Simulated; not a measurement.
# C2H8N2Si: a spread of methods and bases, part 2 of 2

Gaussian basis; the settings change from run to run.

### Step 7. HSE06/cc-pVDZ

This run has finite nuclei, D3(BJ) dispersion.

in.yaml

```yaml
crystal:
  periodic: [false, false, false]
  atoms:
    - {symbol: C, position_ang: [-1.668742, 1.280299, 0.140629]}
    - {symbol: N, position_ang: [-0.841021, 0.116929, 0.339208]}
    - {symbol: C, position_ang: [0.392166, 0.028710, -0.228691]}
    - {symbol: N, position_ang: [0.790772, 0.947401, -1.029223]}
    - {symbol: Si, position_ang: [1.386113, -1.543938, 0.140931]}
    - {symbol: H, position_ang: [-1.202446, 2.185719, 0.543006]}
    - {symbol: H, position_ang: [-1.827566, 1.443638, -0.926462]}
    - {symbol: H, position_ang: [-2.630507, 1.119657, 0.627308]}
    - {symbol: H, position_ang: [-1.045706, -0.483604, 1.116426]}
    - {symbol: H, position_ang: [1.712961, 0.739478, -1.398716]}
    - {symbol: H, position_ang: [1.092031, -2.576713, -0.885447]}
    - {symbol: H, position_ang: [1.033755, -2.094006, 1.480074]}
    - {symbol: H, position_ang: [2.828492, -1.198368, 0.095757]}
basis:
  gaussian: {orbitals: cc-pVDZ, nuclear_model: gaussian}
hamiltonian: {xc: {name: HSE06}, dispersion: d3bj}
```

Launch:

```
$ dft run in.yaml --threads 4 --pin off --events-out ev --progress --plain --max-ram 10444MiB
```

Standard output, shortened:

```text
Functional definition: HSE06
  name "HSE06"
  cite "Heyd, Scuseria & Ernzerhof, J. Chem. Phys. 118, 8207 (2003) doi:10.1063/1.1564060"
  cite "Krukau, Vydrov, Izmaylov & Scuseria, J. Chem. Phys. 125, 224106 (2006) doi:10.1063/1.2404663"
  cite "Heyd & Scuseria, J. Chem. Phys. 120, 7274 (2004) doi:10.1063/1.1668634"
  cite "Ernzerhof & Perdew, J. Chem. Phys. 109, 3313 (1998) doi:10.1063/1.476928"
  cite "Perdew, Burke & Ernzerhof, Phys. Rev. Lett. 77, 3865 (1996) doi:10.1103/PhysRevLett.77.3865"
  parent pbe
[...]
  # The whole range is PBE's own exchange, as in plane waves. The composition of these papers is wPBEh.
[...]
1537 factors; their error is unknown
107 factors; integrals over basis functions are off by at most 4.6e-7 eV
[...]
mean field -13051.69523441 eV, -479.6409531079 hartree, gradient 6.4e-5 eV, S^2 0.000000; 0 other end points of the search recorded, 0 dependent functions left out
reference -13051.69527482 eV, -479.6409545927 hartree; 24, 24 occupied and 90, 90 virtual orbitals, 1537 factors
Total energy: -13051.87917831 eV, -479.6477129214 hartree
```

Wall time 1.2 s (4 threads of Arm Neoverse V2, shared host).

### Step 8. r2SCAN50/x2c-TZVPPall

Options: D3(BJ) with three-body dispersion, the search for lower states set to full.

in.yaml: that of step 7 with these lines changed.

```diff
@@ -17,3 +17,5 @@
 basis:
-  gaussian: {orbitals: cc-pVDZ, nuclear_model: gaussian}
-hamiltonian: {xc: {name: HSE06}, dispersion: d3bj}
+  gaussian: {orbitals: x2c-TZVPPall}
+hamiltonian: {xc: {name: r2SCAN50}, dispersion: d3bjatm}
+scf: {lower_state_search: full}
+output: {forces: true}
```

Launched as before.

Standard output, shortened:

```text
Functional definition: r2SCAN50
  name "r2SCAN50"
  cite "Bursch, Neugebauer, Ehlert & Grimme, J. Chem. Phys. 156, 134105 (2022) doi:10.1063/5.0086040"
  cite "Furness, Kaplan, Ning, Perdew & Sun, J. Phys. Chem. Lett. 11, 8208 (2020) doi:10.1021/acs.jpclett.0c02405"
  cite "Furness, Kaplan, Ning, Perdew & Sun, J. Phys. Chem. Lett. 11, 9248 (2020) doi:10.1021/acs.jpclett.0c03077"
  parent r2scan
[...]
1573 factors; their error is unknown
[...]
mean field -13077.46590129 eV, -480.5880076476 hartree, gradient 7.8e-5 eV, S^2 0.000000; 0 other end points of the search recorded, 0 dependent functions left out
[...]
reference -13077.46590937 eV, -480.5880079447 hartree; 24, 24 occupied and 254, 254 virtual orbitals, 1573 factors
Total energy: -13077.56651244 eV, -480.5917050391 hartree
Relativity: scalar
[...]
Atom 3 at     0.790772     0.947401    -1.029223 Å, force     0.107510    -0.755494     0.426686 eV/Å
Atom 4 at     1.386113    -1.543938     0.140931 Å, force     0.075069    -0.050650    -0.011772 eV/Å
Atom 5 at    -1.202446     2.185719     0.543006 Å, force    -0.140286    -0.307862    -0.121020 eV/Å
Atom 6 at    -1.827566     1.443638    -0.926462 Å, force     0.056941    -0.072745     0.346203 eV/Å
Atom 7 at    -2.630507     1.119657     0.627308 Å, force     0.312714     0.039352    -0.151570 eV/Å
Atom 8 at    -1.045706    -0.483604     1.116426 Å, force     0.113957     0.310408    -0.392963 eV/Å
Atom 9 at     1.712961     0.739478    -1.398716 Å, force    -0.457792     0.065263     0.209887 eV/Å
Atom 10 at     1.092031    -2.576713    -0.885447 Å, force     0.035951     0.188094     0.171553 eV/Å
Atom 11 at     1.033755    -2.094006     1.480074 Å, force     0.038782     0.122157    -0.229873 eV/Å
Atom 12 at     2.828492    -1.198368     0.095757 Å, force    -0.248932    -0.052528     0.005381 eV/Å
Dipole moment:    -0.143034    -0.311869     0.358473 e Å
```

It took 8 s on 4 threads of Arm Neoverse V2, shared host; peak memory 0.9 GiB.

Largest force 0.874 eV/Å, dipole 2.38 D.

### Step 9. PBE/aug-pcseg-2

Set apart from the defaults: atoms shaken by 0.15 Å, D3(BJ) with three-body dispersion.

in.yaml

```yaml
crystal:
  periodic: [false, false, false]
  atoms:
    - {symbol: C, position_ang: [-1.656804, 1.359461, 0.113985]}
    - {symbol: N, position_ang: [-1.221180, 0.121498, 0.425668]}
    - {symbol: C, position_ang: [0.426691, -0.164400, -0.164839]}
    - {symbol: N, position_ang: [0.663250, 0.723045, -1.342412]}
    - {symbol: Si, position_ang: [1.355733, -1.509884, -0.127424]}
    - {symbol: H, position_ang: [-1.063574, 2.144223, 0.528782]}
    - {symbol: H, position_ang: [-1.865094, 1.445783, -1.311407]}
    - {symbol: H, position_ang: [-2.694532, 1.259183, 0.832873]}
    - {symbol: H, position_ang: [-1.263116, -0.328482, 1.050121]}
    - {symbol: H, position_ang: [1.599834, 0.984244, -1.371955]}
    - {symbol: H, position_ang: [0.893408, -2.558571, -1.112590]}
    - {symbol: H, position_ang: [0.828252, -1.768038, 1.413715]}
    - {symbol: H, position_ang: [2.912378, -1.094978, -0.111005]}
basis:
  gaussian: {orbitals: aug-pcseg-2}
hamiltonian: {xc: {name: PBE}, dispersion: d3bjatm}
output: {forces: true}
```

Launched as before.

Standard output, shortened:

```text
Functional definition: PBE
  name "PBE"
  cite "Perdew, Burke & Ernzerhof, Phys. Rev. Lett. 77, 3865 (1996) doi:10.1103/PhysRevLett.77.3865"
  parent pbe
[...]
1598 factors; their error is unknown
[...]
mean field -13044.88377678 eV, -479.3906366567 hartree, gradient 4.5e-5 eV, S^2 0.000000; 0 other end points of the search recorded, 0 dependent functions left out
[...]
reference -13044.88385637 eV, -479.3906395818 hartree; 24, 24 occupied and 394, 394 virtual orbitals, 1598 factors
Total energy: -13045.17549201 eV, -479.4013569937 hartree
Atom 0 at    -1.656804     1.359461     0.113985 Å, force    -4.869143    -0.126032    -1.395697 eV/Å
Atom 1 at    -1.221180     0.121498     0.425668 Å, force     8.416890    10.345813   -22.037387 eV/Å
Atom 2 at     0.426691    -0.164400    -0.164839 Å, force    -6.705742    10.558143    -5.613632 eV/Å
Atom 3 at     0.663250     0.723045    -1.342412 Å, force    -4.089427    -2.821057     5.673367 eV/Å
Atom 4 at     1.355733    -1.509884    -0.127424 Å, force     3.835433    -5.126112     3.120125 eV/Å
Atom 5 at    -1.063574     2.144223     0.528782 Å, force     0.613390     1.195427    -0.268357 eV/Å
Atom 6 at    -1.865094     1.445783    -1.311407 Å, force     0.372171     0.141297     4.235625 eV/Å
Atom 7 at    -2.694532     1.259183     0.832873 Å, force     1.742082     1.239579    -2.289165 eV/Å
Atom 8 at    -1.263116    -0.328482     1.050121 Å, force    -2.071032   -13.883001    20.282381 eV/Å
Atom 9 at     1.599834     0.984244    -1.371955 Å, force     2.885525    -0.202504    -0.541661 eV/Å
Atom 10 at     0.893408    -2.558571    -1.112590 Å, force     0.325010     0.137421     0.258573 eV/Å
Atom 11 at     0.828252    -1.768038     1.413715 Å, force     1.020794    -0.880571    -1.228273 eV/Å
Atom 12 at     2.912378    -1.094978    -0.111005 Å, force    -1.475953    -0.578404    -0.195898 eV/Å
Dipole moment:     0.119217    -0.097996     0.232229 e Å
```

Run time: 7.5 s. Hardware: 4 threads of Arm Neoverse V2, shared host; peak memory 0.79 GiB.

Largest force 25.759 eV/Å, dipole 1.34 D.

### Step 10. MP2/cc-pVTZ

Set apart from the defaults: density fitting with def2-universal-jkfit, a point charge of 1.00 e beside it, relativity set to scalar, correlated electrons set to outside_noble_gas.

in.yaml

```yaml
crystal:
  periodic: [false, false, false]
  atoms:
    - {symbol: C, position_ang: [-1.668742, 1.280299, 0.140629]}
    - {symbol: N, position_ang: [-0.841021, 0.116929, 0.339208]}
    - {symbol: C, position_ang: [0.392166, 0.028710, -0.228691]}
    - {symbol: N, position_ang: [0.790772, 0.947401, -1.029223]}
    - {symbol: Si, position_ang: [1.386113, -1.543938, 0.140931]}
    - {symbol: H, position_ang: [-1.202446, 2.185719, 0.543006]}
    - {symbol: H, position_ang: [-1.827566, 1.443638, -0.926462]}
    - {symbol: H, position_ang: [-2.630507, 1.119657, 0.627308]}
    - {symbol: H, position_ang: [-1.045706, -0.483604, 1.116426]}
    - {symbol: H, position_ang: [1.712961, 0.739478, -1.398716]}
    - {symbol: H, position_ang: [1.092031, -2.576713, -0.885447]}
    - {symbol: H, position_ang: [1.033755, -2.094006, 1.480074]}
    - {symbol: H, position_ang: [2.828492, -1.198368, 0.095757]}
basis:
  gaussian: {orbitals: cc-pVTZ, fitting: {mean_field: def2-universal-jkfit}, point_charges: [{charge: 1.00, position_ang: [7.380, -0.427, 0.838]}]}
hamiltonian: {xc: {name: HF}, pseudopotentials: {relativity: scalar}}
correlation: {method: mp2, electrons: outside_noble_gas}
output: {forces: true}
```

The command is unchanged.

Standard output, shortened:

```text
Functional definition: HF
  name "HF"
  cite "Fock, Z. Phys. 61, 126 (1930) doi:10.1007/BF01340294"
  parent pbe
[...]
576 factors; integrals over basis functions are off by at most 1.1e0 eV
[...]
mean field -13031.77107441 eV, -478.9087537330 hartree, gradient 1.2e-6 eV, S^2 0.000000; 0 other end points of the search recorded, 0 dependent functions left out
9 core orbitals not correlated: weight in the atoms' cores, before any rotation towards them, 1.000 or more for the frozen orbitals, at most 0.000 for the correlated occupied ones
reference -13031.77107441 eV, -478.9087537330 hartree; 15, 15 occupied and 242, 242 virtual orbitals, 576 factors
second order -23.90287816 eV of doubles, -0.00000000 eV of singles
[...]
Total energy: -13055.67395258 eV, -479.7871683035 hartree
Relativity: scalar
[...]
Atom 3 at     0.790772     0.947401    -1.029223 Å, force     0.182542     0.732701    -0.507952 eV/Å
Atom 4 at     1.386113    -1.543938     0.140931 Å, force    -0.367152    -0.227302    -0.015308 eV/Å
Atom 5 at    -1.202446     2.185719     0.543006 Å, force    -0.056982    -0.139257    -0.050196 eV/Å
Atom 6 at    -1.827566     1.443638    -0.926462 Å, force     0.026425    -0.039904     0.143874 eV/Å
Atom 7 at    -2.630507     1.119657     0.627308 Å, force     0.144880     0.009044    -0.069304 eV/Å
Atom 8 at    -1.045706    -0.483604     1.116426 Å, force    -0.006521    -0.002382    -0.003204 eV/Å
Atom 9 at     1.712961     0.739478    -1.398716 Å, force    -0.005665    -0.097741    -0.002118 eV/Å
Atom 10 at     1.092031    -2.576713    -0.885447 Å, force     0.137736     0.116962     0.117778 eV/Å
Atom 11 at     1.033755    -2.094006     1.480074 Å, force     0.131121     0.069235    -0.133011 eV/Å
Atom 12 at     2.828492    -1.198368     0.095757 Å, force     0.019266    -0.004496     0.016799 eV/Å
Dipole moment:    -0.369544    -0.247832     0.324753 e Å
```

It took 3.7 s on 4 threads of Arm Neoverse V2, shared host.

Largest force 0.910 eV/Å, dipole 2.65 D.

### Step 11. All runs side by side

```tsv
level	charge	multiplicity	geometry	functions	energy (eV)	time
r2SCANh/aug-pcseg-2	0	1	shaken	418	-13033.449	12 s
B97M-V/aug-cc-pVTZ	0	3	relaxed, point charge	418	-13060.769	3.9 min
B3LYP/STO-3G	0	1	relaxed	37	-12904.705	0.45 s
r2SCAN/cc-pVTZ-DK	0	1	relaxed	266	-13076.894	6 s
BLYP/6-31++G**	0	1	scaled	147	-13059.344	1.9 s
HSE06/cc-pVDZ	0	1	relaxed	114	-13051.879	1.2 s
r2SCAN50/x2c-TZVPPall	0	1	relaxed	278	-13077.567	8 s
PBE/aug-pcseg-2	0	1	shaken	418	-13045.175	7.5 s
MP2/cc-pVTZ	0	1	relaxed, point charge	266	-13055.674	3.7 s
```

### Step 12. Results

This closing draws on all 2 parts.

```
                                         quantity                        value
                                             runs                            9
                                         quickest         B3LYP/STO-3G, 0.45 s
                                          slowest  B97M-V/aug-cc-pVTZ, 3.9 min
spread of total energies, same state and geometry                     172.9 eV
```

What this shows: B97M-V/aug-cc-pVTZ took 518 times as long as B3LYP/STO-3G. The jobs differ in tasks and options as well as level. Total energies at one charge and spin differ by 173 eV between levels, so only differences within one level mean anything. Some of these runs are scalar-relativistic and others not, which shifts the totals of all-electron atoms past neon by several eV an atom and more; core potentials, where a basis has them, take the core out of the total altogether. At the PBE0-D4/def2-TZVP geometry and in the same state, the sound runs without point charges leave forces up to 0.87 eV/Å (r2SCAN50/x2c-TZVPPall), against 25.8 eV/Å where the atoms were moved.
